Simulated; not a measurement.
# SrC4: a trial structure relaxed, part 2 of 2

The task: take a trial cell of SrC4 to zero force and stress.

DFT PBE, scalar-relativistic, plane waves, PAW. Earlier steps stand in the parts before.

## (4) Another rough relaxation

The end of the coarse run is made exact in the group found at a tolerance of 0.06 Å and reduced to its primitive cell.

Contents of input.yaml:

```yaml
crystal:
  lattice:
    - [-2.0034957135, 2.6067103935, 3.9379842941]
    - [2.0034957135, -2.6067103935, 3.9379842941]
    - [2.0034957135, 2.6067103935, -3.9379842941]
  atoms:
    - { symbol: Sr, position: [0.5, 0.5, 0.0] }
    - { symbol: C, position: [0.8862036802, 0.2618510923, 0.6243525879] }
    - { symbol: C, position: [0.3625014956, 0.7381489077, 0.6243525879] }
    - { symbol: C, position: [0.1137963198, 0.7381489077, 0.3756474121] }
    - { symbol: C, position: [0.6374985044, 0.2618510923, 0.3756474121] }
basis:
  ecutwfc: 420
kpoints:
  mp_grid: { grid: [6, 6, 6] }
hamiltonian:
  xc: pbe
scf:
  occupations: { method: gaussian, width: 0.1 }
  lower_state_search: "off"
output:
  forces: true
  stress: true
  eigenvalues: true
relax:
  adjacent_minimum: "off"
  f_tol: 0.04
  max_steps: 70
  cell: { stress_tol: 0.4 }
```

Started as:

```
$ dft run input.yaml --threads 1 --pin off --max-ram 2560MiB --backend cpu --events-out ev --progress --plain --runs-dir out
```

Output, shortened:

```text
[...]
relax step   7: F+E_penalty+E_count = -4540.87826423 eV  Δ(F+E_penalty+E_count) = -6.390e-4 eV  max|allowed force component| = 1.011e-2 eV/Å  Δτ_max = 0.0000 Å  P = -0.030 GPa  Ω = 82.212 Å³  stress off target by 2.05e-1 GPa  SCF on the basis re-selected at this cell (its energy is not [...]
SCF converged after 3 iterations
Free energy (F): -4540.878264 eV
[...]
E sigma→0 (E₀):  -4540.872485 eV
[...]
    - [1.9644889054616166, 2.702172254418186, -3.871808636984332]
  atoms:
    - { symbol: Sr, position: [0.49999999999999994, 0.49999999999999994, -1.3309675522854055e-19] }
    - { symbol: C, position: [0.8829953342787411, 0.2646057846262838, 0.6183895496524573] }
    - { symbol: C, position: [0.3537837650261732, 0.735394215373716, 0.6183895496524572] }
    - { symbol: C, position: [0.11700466572125882, 0.735394215373716, 0.38161045034754276] }
    - { symbol: C, position: [0.6462162349738267, 0.2646057846262839, 0.3816104503475429] }
```

Run time: 33 s. Hardware: 1 thread of Arm Neoverse V1, shared host; peak memory 0.37 GiB.

## (5) Spin check on a coarse mesh

Contents of input.yaml:

```yaml
crystal:
  lattice:
    - [-1.9644889055, 2.7021722544, 3.871808637]
    - [1.9644889055, -2.7021722544, 3.871808637]
    - [1.9644889055, 2.7021722544, -3.871808637]
  atoms:
    - { symbol: Sr, position: [0.5, 0.5, 0.0] }
    - { symbol: C, position: [0.8829953343, 0.2646057846, 0.6183895497], spin: 1.0 }
    - { symbol: C, position: [0.353783765, 0.7353942154, 0.6183895497], spin: 1.0 }
    - { symbol: C, position: [0.1170046657, 0.7353942154, 0.3816104503], spin: 1.0 }
    - { symbol: C, position: [0.646216235, 0.2646057846, 0.3816104503], spin: 1.0 }
basis:
  ecutwfc: 420
kpoints:
  mp_grid: { grid: [6, 6, 6] }
hamiltonian:
  xc: pbe
scf:
  occupations: { method: gaussian, width: 0.1 }
  lower_state_search: "off"
output:
  forces: true
  stress: true
  eigenvalues: true
  populations: true
magnetization:
  spin_polarized: true
```

Started as:

```
$ dft run input.yaml --threads 1 --pin off --max-ram 2560MiB --backend cpu --events-out ev --progress --plain --runs-dir out
```

Output, shortened:

```text
[...]
SCF converged after 18 iterations
Magnetization: -0.0000 μB (13.0000 up, 13.0000 down)
Absolute magnetization: 0.0000 μB (∫|ρ↑−ρ↓|, with the PAW one-centre terms)
Spin contamination: 0.0000 ħ² per cell (⟨S²⟩ above its minimum at these occupations)
[...]
--- Löwdin populations: 5 sites ---
  site symbol       q [e]    m [muB]
     0     Sr      8.2783     0.0000
     1      C      4.3673    -0.0000
     2      C      4.3673    -0.0000
     3      C      4.3673    -0.0000
     4      C      4.3673    -0.0000
  spilling = 0.009720 (of n_electrons = 26.000000)
```

Run time: 19 s. Hardware: 1 thread of Arm Neoverse V1, shared host; peak memory 0.41 GiB.

Per atom:

```
atom  Löwdin electrons
 Sr1              8.28
  C2              4.37
  C3              4.37
  C4              4.37
  C5              4.37
```

The Löwdin counts miss 0.25 of the 26 electrons, which the atomic orbitals do not span, so they are no charges.

The same cell is solved with trial moments on C. The largest site moment that stays is 0.00 μB and the cell's total 0.00 μB. The workflow keeps spin only above 0.25 μB on a site, so the next run goes without spin.

## (6) Relaxation on the finer mesh

The end of the coarse run is made exact in the group found at a tolerance of 0.06 Å and reduced to its primitive cell.

Contents of input.yaml:

```yaml
crystal:
  lattice:
    - [-1.9644889055, 2.7021722544, 3.871808637]
    - [1.9644889055, -2.7021722544, 3.871808637]
    - [1.9644889055, 2.7021722544, -3.871808637]
  atoms:
    - { symbol: Sr, position: [0.5, 0.5, 0.0] }
    - { symbol: C, position: [0.8829953343, 0.2646057846, 0.6183895497] }
    - { symbol: C, position: [0.353783765, 0.7353942154, 0.6183895497] }
    - { symbol: C, position: [0.1170046657, 0.7353942154, 0.3816104503] }
    - { symbol: C, position: [0.646216235, 0.2646057846, 0.3816104503] }
basis:
  ecutwfc: 420
kpoints:
  mp_grid: { grid: [12, 12, 12] }
hamiltonian:
  xc: pbe
scf:
  occupations: { method: gaussian, width: 0.1 }
output:
  forces: true
  stress: true
  eigenvalues: true
relax:
  adjacent_minimum: "off"
  f_tol: 0.01
  max_steps: 80
  cell: { stress_tol: 0.05 }
```

Started as:

```
$ dft run input.yaml --threads 1 --pin off --max-ram 2560MiB --backend cpu --events-out ev --progress --plain --runs-dir out
```

Output:

```text
Warning: RAYON_NUM_THREADS=1 ignored (pool sized by the plan → 1); use --threads N
Engine: dft, aarch64-unknown-linux-gnu
Pseudopotentials: kind: paw
Pseudopotential: Sr, paw, valence charge 10, recommended cutoff 420 eV (normal), Sr.paw
Pseudopotential: C, paw, valence charge 4, recommended cutoff 420 eV (normal), C.paw
Functional definition: PBE
  parameter kappa = 0.804
  parameter beta = 0.06672455060314922
  exchange = pbe_x(kappa = kappa, mu = beta*pi^2/3)
  correlation = pbe_c(beta = beta)
Crystal: 5 atoms, lattice volume = 82.212 Å³
Basis set: ecut = 420 eV, 1635 PW (Γ), exchange–correlation on 72×72×72 points (8 copies of the dense FFT grid, shifted against one another)
Bands: 18, of which v1, the nominal top of the filled ones, is band 13 counted from 1 (12 counted from 0)
Symmetry: 8 space group operations
Space group: Immm (ITA 71), of the structure as read, at distance tolerance 4.3e-5 Å
k-points: 280 of 1728
Non-local potential: Sr, projectors of the file, l = 0: 3, l = 1: 2, l = 2: 2
Non-local potential: C, projectors of the file, l = 0: 2, l = 1: 2, l = 2: 1
PAW form: soft (Blöchl's): semilocal exchange-correlation on the pseudo side does not see the compensation charge
PAW one-centre angular grid: Sr, 110 points (default); XC on 64 Gauss nodes
PAW one-centre angular grid: C, 110 points (default); XC on 64 Gauss nodes
Initial density: superposition of atomic densities (neutral atoms: chi_scale 0, normalization atom), corrected by the library's trained network
Initial wavefunctions: pseudopotential atomic-orbital guess
Functional: x = pbe(κ = 0.804, μ = 0.2195149727645171), c = pbe(β = 0.06672455060314922)
SCF iter   1: F=—  HF=-4540.869751 eV  |F-HF|=—  |Δ(HF+E_count)|=         —  Δρ=4.45e-3  dr2=8.93e-3  ethr=1.77e-3  ⟨swp⟩=8.0  Hψ=34747  notcnv=0
preconditioner: auto → LDOS  [metal: Δε(μ)=0.006 eV  Ē_g=11.672 eV  σ=0.100 eV  W_gap=0.04  n_scr=14 (ndim 8)  ℏωp=20.1 eV  f_vac=0.073  D(μ)=2.14/eV (n_scr^D=14)  β→1.0]
SCF iter   2: F=—  HF=-4540.878274 eV  |F-HF|=—  |Δ(HF+E_count)|=   8.52e-3  Δρ=9.39e-4  dr2=4.24e-4  ethr=3.43e-5  ⟨swp⟩=2.0  Hψ=10845  notcnv=0  defer=19
SCF iter   3: F=—  HF=-4540.878530 eV  |F-HF|=—  |Δ(HF+E_count)|=   2.56e-4  Δρ=2.32e-4  dr2=3.73e-5  ethr=1.63e-6  ⟨swp⟩=2.0  Hψ=8301  notcnv=0  defer=19
SCF iter   4: F=—  HF=-4540.878517 eV  |F-HF|=—  |Δ(HF+E_count)|=   1.26e-5  Δρ=7.34e-5  dr2=3.08e-6  ethr=1.43e-7  ⟨swp⟩=2.0  Hψ=8498  notcnv=0  defer=19
SCF iter   5: F=—  HF=-4540.878517 eV  |F-HF|=—  |Δ(HF+E_count)|=   4.91e-8  Δρ=2.61e-5  dr2=2.21e-7  ethr=1.19e-8  ⟨swp⟩=2.2  Hψ=7324  notcnv=0  defer=19
SCF iter   6: F=-4540.878517 eV  HF=-4540.878517 eV  |F-HF|=8.12e-9  |Δ(HF+E_count)|=   1.17e-7  Δρ=5.42e-6  dr2=1.14e-8  ethr=3.85e-10  ⟨swp⟩=8.3  Hψ=27883  notcnv=0
SCF 1 converged in 6 iterations: F = -4540.878517 eV  dr2 = 1.14e-8
relax step   1: F+E_penalty+E_count = -4540.87851745 eV  Δ(F+E_penalty+E_count) = +0.000e0 eV  max|allowed force component| = 9.265e-3 eV/Å  Δτ_max = 0.0000 Å  P = -0.038 GPa  Ω = 82.212 Å³  (6 SCF iters, dr2 threshold 1.00e-7 eV, accepted)
Crystal: 5 atoms, lattice volume = 81.965 Å³
Basis set: ecut = 420 eV, 1619 PW (Γ), exchange–correlation on 72×72×72 points (8 copies of the dense FFT grid, shifted against one another)
Initial density: handed on by an earlier stage of this run
Initial wavefunctions: those handed on with the density
iter 1 solved again at ethr=7.94e-7 eV; its pass at ethr=3.10e-3 eV (dr2=2.07e-4 eV) is discarded
SCF iter   1: F=—  HF=-4540.879234 eV  |F-HF|=—  |Δ(HF+E_count)|=         —  Δρ=5.46e-4  dr2=1.40e-4  ethr=7.94e-7  ⟨swp⟩=3.1  Hψ=38263  notcnv=0
preconditioner: auto → LDOS  [metal: Δε(μ)=0.004 eV  Ē_g=11.682 eV  σ=0.100 eV  W_gap=0.02  n_scr=14 (ndim 8)  ℏωp=20.1 eV  f_vac=0.071  D(μ)=1.94/eV (n_scr^D=14)  β→1.0]
SCF iter   2: F=—  HF=-4540.879207 eV  |F-HF|=—  |Δ(HF+E_count)|=   2.72e-5  Δρ=1.67e-4  dr2=1.11e-5  ethr=5.39e-7  ⟨swp⟩=2.0  Hψ=7007  notcnv=0
SCF iter   3: F=—  HF=-4540.879201 eV  |F-HF|=—  |Δ(HF+E_count)|=   5.84e-6  Δρ=3.16e-5  dr2=7.55e-7  ethr=4.27e-8  ⟨swp⟩=2.0  Hψ=7065  notcnv=0
SCF iter   4: F=-4540.879201 eV  HF=-4540.879201 eV  |F-HF|=2.70e-9  |Δ(HF+E_count)|=   3.80e-8  Δρ=9.03e-6  dr2=4.47e-8  ethr=3.22e-10  ⟨swp⟩=8.0  Hψ=28170  notcnv=0
SCF 2 converged in 4 iterations: F = -4540.879201 eV  dr2 = 4.47e-8
relax step   2: F+E_penalty+E_count = -4540.87920129 eV  Δ(F+E_penalty+E_count) = -6.838e-4 eV  max|allowed force component| = 6.143e-3 eV/Å  Δτ_max = 0.0032 Å  P = +0.024 GPa  Ω = 81.965 Å³  energy of the carried Pulay correction = +4.313e-4 eV  (4 SCF iters, dr2 threshold 8.37e-8 eV, accepted)
Crystal: 5 atoms, lattice volume = 82.046 Å³
iter 1 solved again at ethr=1.36e-7 eV; its pass at ethr=3.10e-3 eV (dr2=3.55e-5 eV) is discarded
SCF iter   1: F=—  HF=-4540.879113 eV  |F-HF|=—  |Δ(HF+E_count)|=         —  Δρ=1.98e-4  dr2=3.47e-5  ethr=1.36e-7  ⟨swp⟩=3.1  Hψ=36589  notcnv=0
preconditioner: auto → LDOS  [metal: Δε(μ)=0.004 eV  Ē_g=11.680 eV  σ=0.100 eV  W_gap=0.02  n_scr=14 (ndim 8)  ℏωp=20.1 eV  f_vac=0.072  D(μ)=1.97/eV (n_scr^D=14)  β→1.0]
SCF iter   2: F=—  HF=-4540.879096 eV  |F-HF|=—  |Δ(HF+E_count)|=   1.67e-5  Δρ=1.35e-4  dr2=1.41e-5  ethr=1.33e-7  ⟨swp⟩=2.0  Hψ=7572  notcnv=0
SCF iter   3: F=—  HF=-4540.879092 eV  |F-HF|=—  |Δ(HF+E_count)|=   4.54e-6  Δρ=1.68e-5  dr2=9.33e-8  ethr=5.43e-8  ⟨swp⟩=2.0  Hψ=6923  notcnv=0
SCF iter   4: F=-4540.879092 eV  HF=-4540.879092 eV  |F-HF|=5.82e-9  |Δ(HF+E_count)|=   1.12e-7  Δρ=3.28e-6  dr2=3.57e-9  ethr=5.88e-11  ⟨swp⟩=7.3  Hψ=26928  notcnv=0
SCF 3 converged in 4 iterations: F = -4540.879092 eV  dr2 = 3.57e-9
relax step   3: F+E_penalty+E_count = -4540.87909200 eV  Δ(F+E_penalty+E_count) = +1.093e-4 eV  max|allowed force component| = 2.159e-3 eV/Å  Δτ_max = 0.0009 Å  P = -0.020 GPa  Ω = 82.046 Å³  energy of the carried Pulay correction = +3.013e-4 eV  (4 SCF iters, dr2 threshold 1.53e-8 eV, accepted)
Initial wavefunctions: pseudopotential atomic-orbital guess (no wavefunctions were taken with the density)
iter 1 solved again at ethr=1.10e-6 eV; its pass at ethr=3.10e-3 eV (dr2=2.86e-4 eV) is discarded
SCF iter   1: F=—  HF=-4540.878787 eV  |F-HF|=—  |Δ(HF+E_count)|=         —  Δρ=1.60e-5  dr2=4.15e-8  ethr=1.10e-6  ⟨swp⟩=3.8  Hψ=49161  notcnv=0
eigensolver tolerance schedule: the retry pair's looser diagonalisation over-reported the residual by 6898.38 of it (diagonalisation noise at an unbounded share of the residual, at the tolerance the schedule requests for it); recorded, not acted on — ethr = c·dr2/N_el stays at c = 1.0e-1
preconditioner: auto → LDOS  [metal: Δε(μ)=0.004 eV  Ē_g=11.681 eV  σ=0.100 eV  W_gap=0.02  n_scr=14 (ndim 8)  ℏωp=20.1 eV  f_vac=0.072  D(μ)=1.97/eV (n_scr^D=14)  β→1.0]
SCF iter   2: F=—  HF=-4540.878779 eV  |F-HF|=—  |Δ(HF+E_count)|=   8.08e-6  Δρ=3.75e-6  dr2=9.55e-9  ethr=1.60e-10  ⟨swp⟩=4.1  Hψ=14088  notcnv=0
SCF iter   3: F=—  HF=-4540.878779 eV  |F-HF|=—  |Δ(HF+E_count)|=   1.93e-9  Δρ=9.94e-7  dr2=4.75e-10  ethr=3.67e-11  ⟨swp⟩=2.0  Hψ=7100  notcnv=0
SCF iter   4: F=—  HF=-4540.878779 eV  |F-HF|=—  |Δ(HF+E_count)|=  2.91e-10  Δρ=3.28e-7  dr2=7.19e-11  ethr=1.83e-12  ⟨swp⟩=2.2  Hψ=8623  notcnv=0
SCF iter   5: F=-4540.878779 eV  HF=-4540.878779 eV  |F-HF|=0.00e0  |Δ(HF+E_count)|=  1.73e-11  Δρ=7.18e-8  dr2=1.98e-12  ethr=1.00e-12  ⟨swp⟩=6.8  Hψ=25364  notcnv=0
SCF 4 converged in 5 iterations: F = -4540.878779 eV  dr2 = 1.98e-12
relax step   4: F+E_penalty+E_count = -4540.87877929 eV  Δ(F+E_penalty+E_count) = +3.127e-4 eV  max|allowed force component| = 2.116e-3 eV/Å  Δτ_max = 0.0000 Å  P = -0.024 GPa  Ω = 82.046 Å³  stress off target by 2.80e-2 GPa  SCF on the basis re-selected at this cell (its energy is not comparable with the rows above)  (5 SCF iters)
basis re-selected at this cell: Δ(F+E_penalty+E_count) = +3.127e-4 eV, ΔP = -0.005 GPa vs the last step (what re-selecting the basis moved, of the pressure what is left beyond the Pulay correction that the steps carried, after the strain that the cell walked since its last selection, with what the two solves' SCF thresholds leave and, on support functions, any second-order correction that the steps lacked; it is no measure of the basis error at this ecutwfc). This SCF's stress stands 2.80e-2 GPa from its target on what of the cell is left free (relax.cell.stress_tol is 5.00e-2 GPa) and its largest allowed force component is 2.12e-3 eV/Å (relax.f_tol is 1.00e-2 eV/Å): within both
SCF converged after 5 iterations
Free energy (F): -4540.878779 eV
Harris-Foulkes:  -4540.878779 eV  (|F-HF|=0.00e0)
Internal energy: -4540.868936 eV  (E = F + TS)
E sigma→0 (E₀):  -4540.873858 eV
Entropy (-TS):   -0.009843 eV (-1.969 meV/atom)
Fermi energy:    4.621190 eV
--- Per-component energies (eV) ---
  E_band       = -141.459841
  E_kinetic    = 581.515167
  E_local      = -1228.101752  (includes V_loc(G=0)·N_el)
  E_nonlocal   = 315.069080
  E_hartree    = 322.542854
  E_xc         = -359.308328
  E_vxc        = -391.439637  (∫ρ·V_xc dr)
  E_paw        = -3088.687384  (= ΣΔE_a)
  E_vpaw       = -63.588430  (= ΣTr[D̂ρ^β])
  E_aug_tail   = 0.000022  (compensation charges beyond the density's cutoff)
  E_ewald      = -1083.898595
  E_smearing   = -0.009843  (= −TS)
  E_closure    = 0.000000  (closes the sum)
  Σ components = -4540.878779   (vs F -4540.878779, Δ=0.00e0)
--- Forces (eV/Å), atoms counted from 1 ---
  atom   1  Sr     0.00000000     0.00000000     0.00000000
  atom   2  C      0.00000000     0.00211580    -0.00056586
  atom   3  C      0.00000000     0.00211580     0.00056586
  atom   4  C      0.00000000    -0.00211580     0.00056586
  atom   5  C      0.00000000    -0.00211580    -0.00056586
  max |Σ_I F_I| component: 0.00e0 eV/Å
--- Stress (GPa, compression-positive) ---
       -0.026132       0.000000       0.000000
        0.000000      -0.018431       0.000000
        0.000000       0.000000      -0.027988
  P = ⅓ Tr σ = -0.0242 GPa (-0.242 kbar)
--- Band table (eV; the first three rows and the last of 280) ---
  k-point 0: bands = ["-29.3516", "-11.4459", "-11.4381", "-11.3704", "-9.4113", "-8.2607", "-2.0977", "1.0171", "1.1574", "1.9254", "2.1904", "3.1030", "4.2051", "5.4195", "6.6825", "7.1919", "8.0218", "10.7713"]
  k-point 1: bands = ["-29.3503", "-11.4439", "-11.4425", "-11.4042", "-9.3491", "-8.2987", "-1.9970", "0.8427", "1.1286", "1.9273", "2.2198", "2.9868", "4.1421", "5.4391", "6.8346", "7.4510", "8.1770", "10.6738"]
  k-point 2: bands = ["-29.3468", "-11.5097", "-11.4385", "-11.4327", "-9.1837", "-8.3997", "-1.7240", "0.3638", "1.1027", "1.9361", "2.2669", "2.7730", "4.0526", "5.4486", "6.9493", "8.1923", "8.6951", "10.4023"]
  k-point 279: bands = ["-29.3485", "-11.7875", "-11.4981", "-11.3884", "-8.6976", "-8.4835", "-1.7074", "0.5061", "1.4676", "1.5685", "2.9977", "3.2214", "3.9924", "4.6580", "7.1106", "7.3026", "9.5791", "9.9020"]
--- Relaxed structure (3 steps of the walk, 3 accepted, 1 SCFs on fresh bases) ---
  F+E_penalty+E_count = -4540.87877929 eV   max|allowed force component| = 2.116e-3 eV/Å   (the final SCF, on the basis selected at the relaxed cell)
  cell:  # Å, volume = 82.0460 Å³
    - [-1.958107533586674, 2.7089604591738747, 3.866859039941428]
    - [1.958107533586674, -2.7089604591738747, 3.866859039941428]
    - [1.958107533586674, 2.7089604591738747, -3.866859039941428]
  atoms:
    - { symbol: Sr, position: [0.49999999999999994, 0.49999999999999994, 2.484346881192987e-19] }
    - { symbol: C, position: [0.883170664621805, 0.26506989273045695, 0.6181007718913483] }
    - { symbol: C, position: [0.3530308791608913, 0.7349301072695431, 0.6181007718913483] }
    - { symbol: C, position: [0.11682933537819482, 0.7349301072695431, 0.38189922810865173] }
    - { symbol: C, position: [0.6469691208391087, 0.26506989273045695, 0.3818992281086518] }
```

Wall time 1.7 min (1 thread of Arm Neoverse V1, shared host); peak memory 0.61 GiB.

The steps of the relaxation:

```csv
step,E - E(step 1) (eV/cell),largest force component (eV/Å),pressure (GPa),volume (Å³)
1,0.0000,0.0093,-0.04,82.21
2,-0.0007,0.0061,0.02,81.96
3,-0.0006,0.0022,-0.02,82.05
4,-0.0003,0.0021,-0.02,82.05
```

Step 1 is the start. Step 4 repeats the geometry before it on a plane-wave basis chosen anew for that cell, so its energy need not be comparable with the rows above.

Lengths and angles in the start's conventional setting:

|  | before | after | change |
| --- | --- | --- | --- |
| a (Å) | 3.929 | 3.916 | -0.3 % |
| b (Å) | 5.404 | 5.418 | +0.3 % |
| c (Å) | 7.744 | 7.734 | -0.1 % |
| volume (Å³/atom) | 16.44 | 16.41 | -0.2 % |
| shortest distance (Å) | 1.280 | 1.280 | 0.0 % |
| space group (0.01 Å) | Immm | Immm | same |

The run keeps the 8 symmetry operations of the start, so it could not have lowered the symmetry.

## (7) A further run, with the input changed

Contents of input.yaml:

```yaml
crystal:
  lattice:
    - [-1.9581075336, 2.7089604592, 3.8668590399]
    - [1.9581075336, -2.7089604592, 3.8668590399]
    - [1.9581075336, 2.7089604592, -3.8668590399]
  atoms:
    - { symbol: Sr, position: [0.5, 0.5, 0.0] }
    - { symbol: C, position: [0.8831706646, 0.2650698927, 0.6181007719] }
    - { symbol: C, position: [0.3530308792, 0.7349301073, 0.6181007719] }
    - { symbol: C, position: [0.1168293354, 0.7349301073, 0.3818992281] }
    - { symbol: C, position: [0.6469691208, 0.2650698927, 0.3818992281] }
basis:
  ecutwfc: 420
kpoints:
  mp_grid: { grid: [12, 12, 12] }
hamiltonian:
  xc: pbe
scf:
  occupations: { method: gaussian, width: 0.1 }
  NELM: 400
  max_iter: 50
output:
  forces: true
  eigenvalues: true
  stress: true
```

Started as:

```
$ dft run input.yaml --threads 1 --pin off --max-ram 2560MiB --backend cpu --events-out ev --progress --plain --runs-dir out
```

Output:

```text
Error: YAML parse error: error: line 20 column 3: unknown field `NELM`, expected one of max_iter, algorithm, n_extra_bands, self_checks, convergence, lower_state_search, omitted_lower_state_checks, lower_solution_reach, mixing, occupations, eigensolver, initial_density, exx
  --> <input>:20:3
   |
18 | scf:
19 |   occupations: { method: gaussian, width: 0.1 }
20 |   NELM: 400
   |   ^ unknown field `NELM`, expected one of max_iter, algorithm, n_extra_bands, self_checks, convergence, lower_state_search, omitted_lower_state_checks, lower_solution_reach, mixing, occupations, eigensolver, initial_density, exx
21 |   max_iter: 50
22 | output:
   |
```

Wall time 0.02 s (1 thread of Arm Neoverse V1, shared host); peak memory 0.021 GiB.

## (8) What went wrong

The run ended at the input check. Its message: «line 20 column 3: unknown field `NELM`, expected one of max_iter, algorithm, n_extra_bands, self_checks, convergence, ...»

In the input, scf.NELM is 400; scf.max_iter is 50. A setting was typed under another program's name, or in the wrong section.


## (9) What came out

What follows sums up all 2 parts. Changes of volume or cell count from the first structure of part 1.

```
                              quantity                                                                      value
symmetry at the end (tolerance 0.05 Å)                                                  space group Immm (No. 71)
                     conventional cell  a = 3.916 Å, b = 5.418 Å, c = 7.734 Å, α = 90.00°, β = 90.00°, γ = 90.00°
                                volume                                                              16.41 Å³/atom
              energy over the elements                                                              +1.42 eV/atom
                       gap on the mesh                                                               none (metal)
```

**Reading.** The symmetry goes from space group C2 (No. 5) to space group Immm (No. 71), and the volume per atom shrinks by 24.6 % from the first guess. The formation energy is positive, so the separate elements lie lower. No finished test with a distortion of lower symmetry is shown, so the end may be a saddle point. Other magnetic orders were not searched.
